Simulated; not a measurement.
# ScB (triplet): correlated methods under varied settings at distance Sc1–B2 = 3.011 Å, part 2 of 2

Gaussian basis; the settings change from run to run.

### Step 4. CCSD(T) on UHF/def2-SVP

Contents of in.yaml:

```yaml
crystal:
  periodic: [false, false, false]
  atoms:
    - {symbol: Sc, position_ang: [0.000000, 0.000000, 0.000000]}
    - {symbol: B, position_ang: [0.000000, 0.000000, 3.011000]}
basis:
  gaussian: {orbitals: def2-SVP}
magnetization: {spin_polarized: true, initial_magnetization: 2}
correlation: {method: ccsd_t, electrons: all}
```

On the command line:

```
> dft run in.yaml --threads 1 --pin off --events-out ev --progress --plain --max-ram 2393MiB
```

Output:

```text
Functional definition: HF
  name "HF"
  cite "Fock, Z. Phys. 61, 126 (1930) doi:10.1007/BF01340294"
  parent pbe
  exchange = exact_x
  correlation = 0
492 factors; integrals over basis functions are off by at most 7.3e-4 eV
mean field evaluation 1: about -21332.0499 eV, gradient 1.3e1 eV
mean field evaluation 2: about -21332.0545 eV, gradient 1.3e1 eV
mean field evaluation 4: about -21335.0709 eV, gradient 1.6e0 eV
mean field evaluation 8: about -21335.1891 eV, gradient 4.4e-1 eV
mean field evaluation 16: about -21337.5938 eV, gradient 8.8e-2 eV
mean field evaluation 32: about -21337.6853 eV, gradient 3.2e-1 eV
mean field evaluation 64: about -21337.7246 eV, gradient 2.0e-6 eV
mean field evaluation 96: about -21336.9101 eV, gradient 5.4e-3 eV
mean field evaluation 128: about -21337.5968 eV, gradient 1.4e-6 eV
mean field evaluation 160: about -21337.5948 eV, gradient 8.8e-2 eV
mean field evaluation 192: about -21337.3198 eV, gradient 2.5e0 eV
mean field evaluation 224: about -21337.5880 eV, gradient 2.4e-2 eV
mean field evaluation 256: about -21335.1367 eV, gradient 5.2e-1 eV
mean field evaluation 288: about -21335.2530 eV, gradient 1.3e0 eV
mean field evaluation 320: about -21337.7276 eV, gradient 1.9e-2 eV
mean field evaluation 352: about -21336.2054 eV, gradient 1.0e1 eV
mean field evaluation 384: about -21337.7246 eV, gradient 4.1e-4 eV
mean field evaluation 416: about -21337.7247 eV, gradient 4.3e-3 eV
mean field evaluation 448: about -21337.7261 eV, gradient 1.7e-1 eV
mean field evaluation 480: about -21337.5760 eV, gradient 8.8e-1 eV
mean field evaluation 512: about -21337.5966 eV, gradient 3.4e0 eV
mean field evaluation 544: about -21337.7231 eV, gradient 8.6e-2 eV
mean field evaluation 576: about -21337.6993 eV, gradient 1.1e0 eV
mean field evaluation 608: about -21337.1259 eV, gradient 1.6e0 eV
mean field evaluation 640: about -21337.7254 eV, gradient 1.4e-1 eV
mean field evaluation 672: about -21337.5955 eV, gradient 2.6e-4 eV
mean field evaluation 704: about -21337.7244 eV, gradient 2.0e-2 eV
mean field evaluation 736: about -21337.5955 eV, gradient 4.2e-3 eV
mean field evaluation 768: about -21337.3998 eV, gradient 2.0e-1 eV
mean field evaluation 800: about -21337.1932 eV, gradient 6.1e-3 eV
mean field evaluation 832: about -21337.5263 eV, gradient 3.0e-3 eV
mean field evaluation 864: about -21336.4606 eV, gradient 3.0e0 eV
mean field evaluation 896: about -21336.6299 eV, gradient 2.2e-2 eV
mean field evaluation 928: about -21337.1923 eV, gradient 1.5e-1 eV
mean field evaluation 960: about -21337.1671 eV, gradient 7.3e-1 eV
mean field evaluation 992: about -21336.4870 eV, gradient 1.8e0 eV
mean field evaluation 1024: about -21336.3088 eV, gradient 1.8e-1 eV
mean field evaluation 1056: about -21336.2496 eV, gradient 1.3e0 eV
mean field evaluation 1088: about -21333.9424 eV, gradient 4.2e0 eV
mean field evaluation 1120: about -21334.4432 eV, gradient 1.2e-2 eV
mean field evaluation 1152: about -21335.4302 eV, gradient 1.5e0 eV
mean field evaluation 1184: about -21337.5434 eV, gradient 4.7e-3 eV
mean field evaluation 1216: about -21334.4536 eV, gradient 5.3e-1 eV
mean field evaluation 1248: about -21335.2885 eV, gradient 9.6e-1 eV
mean field evaluation 1280: about -21332.2221 eV, gradient 1.1e1 eV
mean field evaluation 1312: about -21337.1607 eV, gradient 1.5e-3 eV
mean field evaluation 1344: about -21337.1597 eV, gradient 4.3e-3 eV
mean field evaluation 1376: about -21337.1772 eV, gradient 2.4e-1 eV
mean field evaluation 1408: about -21337.1932 eV, gradient 8.2e-3 eV
mean field evaluation 1440: about -21337.4163 eV, gradient 1.7e-2 eV
mean field evaluation 1472: about -21337.4159 eV, gradient 2.8e-2 eV
mean field evaluation 1504: about -21336.9815 eV, gradient 1.8e0 eV
mean field evaluation 1536: about -21337.1738 eV, gradient 8.8e-3 eV
mean field evaluation 1568: about -21337.1942 eV, gradient 1.7e-1 eV
mean field evaluation 1600: about -21337.1839 eV, gradient 4.3e-1 eV
mean field evaluation 1632: about -21337.1429 eV, gradient 4.4e-1 eV
mean field evaluation 1664: about -21337.1568 eV, gradient 1.2e-3 eV
mean field evaluation 1696: about -21336.8892 eV, gradient 2.3e0 eV
mean field evaluation 1728: about -21336.9103 eV, gradient 1.8e-2 eV
mean field evaluation 1760: about -21337.3614 eV, gradient 9.4e-1 eV
mean field evaluation 1792: about -21337.6825 eV, gradient 2.2e-1 eV
mean field evaluation 1824: about -21337.5730 eV, gradient 2.2e0 eV
mean field evaluation 1856: about -21337.0223 eV, gradient 3.1e0 eV
mean field evaluation 1888: about -21337.7138 eV, gradient 1.1e-1 eV
mean field evaluation 1920: about -21337.1742 eV, gradient 1.0e-1 eV
mean field evaluation 1952: about -21337.1176 eV, gradient 3.5e-1 eV
mean field evaluation 1984: about -21334.7589 eV, gradient 9.7e-2 eV
mean field evaluation 2016: about -21336.8449 eV, gradient 1.5e0 eV
mean field evaluation 2048: about -21337.1540 eV, gradient 3.3e-1 eV
mean field evaluation 2080: about -21336.6039 eV, gradient 5.7e-1 eV
mean field evaluation 2112: about -21335.7931 eV, gradient 3.6e-3 eV
mean field evaluation 2144: about -21337.1777 eV, gradient 2.2e-1 eV
mean field evaluation 2176: about -21335.5134 eV, gradient 2.8e0 eV
mean field evaluation 2208: about -21334.2972 eV, gradient 1.5e0 eV
mean field evaluation 2240: about -21334.5859 eV, gradient 3.4e-1 eV
mean field evaluation 2272: about -21335.3869 eV, gradient 9.1e-1 eV
mean field evaluation 2304: about -21335.4117 eV, gradient 1.0e-1 eV
mean field evaluation 2336: about -21335.4040 eV, gradient 1.3e-1 eV
mean field evaluation 2368: about -21335.2016 eV, gradient 2.3e-6 eV
mean field evaluation 2400: about -21337.1896 eV, gradient 7.5e-4 eV
mean field evaluation 2432: about -21335.5602 eV, gradient 1.0e-3 eV
mean field -21337.72462757 eV, -784.1469168341 hartree, gradient 1.7e-6 eV, S^2 2.850383; 61 other end points of the search recorded, 0 dependent functions left out
determinant -21337.72462757 eV, -784.1469168341 hartree, with singles and doubles -21344.16109042 eV, -784.3834524810 hartree
determinant -21337.72414033 eV, -784.1468989282 hartree, with singles and doubles -21344.15935641 eV, -784.3833887570 hartree
determinant -21337.59677298 eV, -784.1422182643 hartree, with singles and doubles -21344.08390327 eV, -784.3806159053 hartree
determinant -21337.59550355 eV, -784.1421716137 hartree, with singles and doubles -21344.08333683 eV, -784.3805950891 hartree
determinant -21337.59429415 eV, -784.1421271690 hartree, with singles and doubles -21344.18292464 eV, -784.3842548735 hartree
determinant -21337.54337536 eV, -784.1402559383 hartree, with singles and doubles -21344.06391443 eV, -784.3798813291 hartree
determinant -21337.52633316 eV, -784.1396296489 hartree, with singles and doubles -21344.26088542 eV, -784.3871198796 hartree
determinant -21337.47529462 eV, -784.1377540170 hartree, with singles and doubles -21344.02326280 eV, -784.3783874095 hartree
determinant -21337.43449594 eV, -784.1362546933 hartree, with singles and doubles -21344.05639875 eV, -784.3796051328 hartree
determinant -21337.41647689 eV, -784.1355925054 hartree, with singles and doubles -21343.58395804 eV, -784.3622432571 hartree
determinant -21337.41524655 eV, -784.1355472913 hartree, with singles and doubles -21343.57997184 eV, -784.3620967671 hartree
determinant -21337.19316824 eV, -784.1273860638 hartree, with singles and doubles -21344.11988723 eV, -784.3819382915 hartree
determinant -21337.19037242 eV, -784.1272833195 hartree, with singles and doubles -21343.37248318 eV, -784.3544716992 hartree
determinant -21337.18963237 eV, -784.1272561230 hartree, with singles and doubles -21343.37119339 eV, -784.3544243004 hartree
determinant -21337.17474187 eV, -784.1267089072 hartree, with singles and doubles -21343.42317703 eV, -784.3563346641 hartree
determinant -21337.17376220 eV, -784.1266729050 hartree, with singles and doubles -21344.22766179 eV, -784.3858989338 hartree
determinant -21337.15972098 eV, -784.1261568997 hartree, with singles and doubles -21344.21971013 eV, -784.3856067156 hartree
determinant -21337.15684860 eV, -784.1260513416 hartree, with singles and doubles -21344.13815373 eV, -784.3826095731 hartree
determinant -21337.15312658 eV, -784.1259145599 hartree, with singles and doubles -21344.24370438 eV, -784.3864884879 hartree
determinant -21337.08133274 eV, -784.1232761849 hartree, with singles and doubles -21344.08163119 eV, -784.3805324081 hartree
determinant -21337.04684254 eV, -784.1220086935 hartree, with singles and doubles -21343.27721833 eV, -784.3509707807 hartree
determinant -21336.99893145 eV, -784.1202479933 hartree, with singles and doubles -21343.20569310 eV, -784.3483422771 hartree
determinant -21336.91006339 eV, -784.1169821525 hartree, with singles and doubles -21343.81962383 eV, -784.3709038153 hartree
determinant -21336.63012719 eV, -784.1066946870 hartree, with singles and doubles -21342.84853705 eV, -784.3352170342 hartree
determinant -21336.38949686 eV, -784.0978516854 hartree, with singles and doubles -21342.81044175 eV, -784.3338170579 hartree
determinant -21336.34346192 eV, -784.0961599327 hartree, with singles and doubles -21342.59335164 eV, -784.3258391435 hartree
determinant -21335.79306699 eV, -784.0759332919 hartree, with singles and doubles -21342.87332322 eV, -784.3361279092 hartree
determinant -21335.76012037 eV, -784.0747225259 hartree, with singles and doubles -21342.82288453 eV, -784.3342743214 hartree
determinant -21335.65562196 eV, -784.0708822801 hartree, with singles and doubles -21342.71377608 eV, -784.3302646600 hartree
determinant -21335.56019156 eV, -784.0673752776 hartree, with singles and doubles -21342.59667700 eV, -784.3259613480 hartree
determinant -21335.42831035 eV, -784.0625287327 hartree, with singles and doubles -21341.85758158 eV, -784.2988000925 hartree
determinant -21335.40932929 eV, -784.0618311916 hartree, with singles and doubles -21342.23839343 eV, -784.3127946699 hartree
determinant -21335.20160569 eV, -784.0541974901 hartree, with singles and doubles -21343.60187843 eV, -784.3629018193 hartree
determinant -21334.75961967 eV, -784.0379548032 hartree, with singles and doubles -21342.82950375 eV, -784.3345175734 hartree
determinant -21334.59560334 eV, -784.0319273146 hartree, with singles and doubles -21342.31507631 eV, -784.3156127135 hartree
determinant -21334.44322266 eV, -784.0263274277 hartree, with singles and doubles -21341.08765854 eV, -784.2705059427 hartree
determinant -21334.29468990 eV, -784.0208689494 hartree, with singles and doubles -21341.43003497 eV, -784.2830880443 hartree
determinant -21337.72462757 eV, -784.1469168341 hartree, with singles and doubles -21344.19006537 eV, -784.3845172906 hartree
determinant -21337.72414033 eV, -784.1468989282 hartree, with singles and doubles -21344.19510350 eV, -784.3847024386 hartree
determinant -21337.59677298 eV, -784.1422182643 hartree, with singles and doubles -21344.11978089 eV, -784.3819343837 hartree
determinant -21337.59550355 eV, -784.1421716137 hartree, with singles and doubles -21344.11962068 eV, -784.3819284960 hartree
determinant -21337.59429415 eV, -784.1421271690 hartree, with singles and doubles -21344.21710282 eV, -784.3855108988 hartree
determinant -21337.54337536 eV, -784.1402559383 hartree, with singles and doubles -21344.11945366 eV, -784.3819223583 hartree
determinant -21337.52633316 eV, -784.1396296489 hartree, with singles and doubles -21344.28835247 eV, -784.3881292748 hartree
determinant -21337.47529462 eV, -784.1377540170 hartree, with singles and doubles -21344.05249085 eV, -784.3794615202 hartree
determinant -21337.43449594 eV, -784.1362546933 hartree, with singles and doubles -21344.11276007 eV, -784.3816763732 hartree
determinant -21337.19316824 eV, -784.1273860638 hartree, with singles and doubles -21344.12166415 eV, -784.3820035921 hartree
determinant -21337.17376220 eV, -784.1266729050 hartree, with singles and doubles -21344.23399044 eV, -784.3861315073 hartree
determinant -21337.15972098 eV, -784.1261568997 hartree, with singles and doubles -21344.22191810 eV, -784.3856878570 hartree
determinant -21337.15684860 eV, -784.1260513416 hartree, with singles and doubles -21344.14994554 eV, -784.3830429142 hartree
determinant -21337.15312658 eV, -784.1259145599 hartree, with singles and doubles -21344.26319541 eV, -784.3872047700 hartree
determinant -21337.08133274 eV, -784.1232761849 hartree, with singles and doubles -21344.08243630 eV, -784.3805619955 hartree
determinant -21336.91006339 eV, -784.1169821525 hartree, with singles and doubles -21343.82287958 eV, -784.3710234616 hartree
reference -21337.15312658 eV, -784.1259145599 hartree; 14, 12 occupied and 31, 33 virtual orbitals, 492 factors
second order -5.86615259 eV of doubles, -0.00000000 eV of singles
cycle   1  -7.11006898 eV  change   -1.5e-7 eV  update   1.2e-5
perturbative correction -0.25343487 eV, -0.0093135598 hartree
Total energy: -21344.51663043 eV, -784.3965183355 hartree
```

Run time: 5.7 min. Hardware: 1 thread of Arm Neoverse N1, shared host; peak memory 0.25 GiB.

From the report: ⟨S²⟩ of the determinant 2.053 (pure triplet: 2.00); correlation -7.3635 eV; T1 0.048; largest double amplitude 0.14.

### Step 5. The runs in one table

| level | correlated | functions | energy (eV) | time |
| --- | --- | --- | --- | --- |
| CASSCF(10,6)/def2-SVP (excited root 3 of an average) |  | 45 | -21330.2795 | 53 s |
| CCSDT on ROHF/6-31G | outside noble gas | 38 | -21341.4892 | 18 s |
| CCSD(T) on UHF/def2-SVP | all | 45 | -21344.5166 | 5.7 min |

### Step 6. Summary of results

What follows sums up all 2 parts.

| quantity | value |
| --- | --- |
| runs | 3 |
| quickest | CCSDT on ROHF/6-31G, 18 s |
| slowest | CCSD(T) on UHF/def2-SVP, 5.7 min |

**Reading.** Total energies in different bases, with other cores or another treatment of relativity can't be set against each other. CCSD(T) on UHF/def2-SVP took 19 times as long as CCSDT on ROHF/6-31G; the jobs differ in more than the method.
